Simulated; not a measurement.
Geometry optimisation, DFT PBEsol, scalar-relativistic, plane waves, PAW.

The input (input.yaml):

```yaml
crystal:
  lattice:
    - [-3.585, -6.209402, 0.0]
    - [5.3775, -3.104701, 0.0]
    - [0.0, 0.0, 5.735]
  atoms:
    - { symbol: Fe, position: [0.75, 0.5, 0.0], spin: 2.5 }
    - { symbol: Cl, position: [0.5, 0.3333333, 0.2393] }
    - { symbol: Cl, position: [0.5, 0.6666667, 0.7607] }
    - { symbol: Fe, position: [0.5, 0.0, 0.0], spin: 2.5 }
    - { symbol: Cl, position: [0.25, 0.8333333, 0.2393] }
    - { symbol: Cl, position: [0.25, 0.1666667, 0.7607] }
    - { symbol: Fe, position: [0.25, 0.5, 0.0], spin: 2.5 }
    - { symbol: Cl, position: [0.0, 0.3333333, 0.2393] }
    - { symbol: Cl, position: [0.0, 0.6666667, 0.7607] }
    - { symbol: Fe, position: [0.0, 0.0, 0.0], spin: 2.5 }
    - { symbol: Cl, position: [0.75, 0.8333333, 0.2393] }
    - { symbol: Cl, position: [0.75, 0.1666667, 0.7607] }
    - { symbol: H, position: [0.7486146, 0.5040461, 0.6141277] }
magnetization:
  spin_polarized: true
total_charge: 1
basis:
  ecutwfc: 420.0
kpoints:
  mp_grid: { grid: [2, 2, 2] }
hamiltonian:
  xc: pbesol
scf:
  occupations: { method: fermi_dirac, width: 0.05 }
  lower_state_search: "off"
relax:
  f_tol: 0.03
  max_steps: 60
  adjacent_minimum: "off"
output:
  write_density: true
  write_potential: true
  elf: true
  volumetric_format: npy
```

Command:

```bash
$ dft run input.yaml --threads 2 --pin off --max-ram 5120MiB --backend cpu --events-out ev --progress --plain --runs-dir out
```

Q: Where does it end, and by what steps?

A: The forces met the threshold. The force dipped under the threshold on the way, but the program's further checks kept it going. No Hubbard correction was used and the magnetic state wasn't searched. Limits of this set-up: coarse k mesh, a small cell, in which the defect meets its images, a typed lattice constant that wasn't relaxed here, charged cell in a uniform background, uncorrected. After 9 steps the energy has fallen by 0.941 eV; H13 moved furthest, 0.45 Å. Joined: Fe1–H13 (2.21 → 1.51 Å).

```tsv
step	energy less start (eV)	largest force component (eV/Å)	accepted
0	0.0000	1.094	yes
1	-0.4144	1.462	yes
2	-0.7907	1.167	yes
3	-0.8150	1.943	yes
4	-0.9264	0.086	yes
5	-0.9301	0.087	yes
6	-0.9366	0.048	yes
7	-0.9377	0.069	yes
8	-0.9408	0.008	yes
9	-0.9408	0.008	yes
```

```xyz
13
Lattice="-3.5850 -6.2094 0.0000 5.3775 -3.1047 0.0000 0.0000 0.0000 5.7350" Properties=species:S:1:pos:R:3
Fe 0.064 -6.247 -0.259
Cl 0.004 -4.189 1.274
Cl 1.872 -5.122 4.391
Fe -1.727 -3.065 0.040
Cl 3.573 -4.132 1.323
Cl -0.007 -2.065 4.366
Fe 1.685 -3.042 0.022
Cl 1.837 -1.013 1.273
Cl 3.579 -2.164 4.390
Fe -0.003 -0.073 0.039
Cl 1.769 -7.230 1.232
Cl -1.849 -5.141 4.404
H -0.016 -6.197 3.966
```

Whether the end is a true minimum wasn't checked by a vibrational analysis.

Run time: 2.6 min on 2 threads of Arm Neoverse V1, on a shared host, peak memory 0.72 GiB.
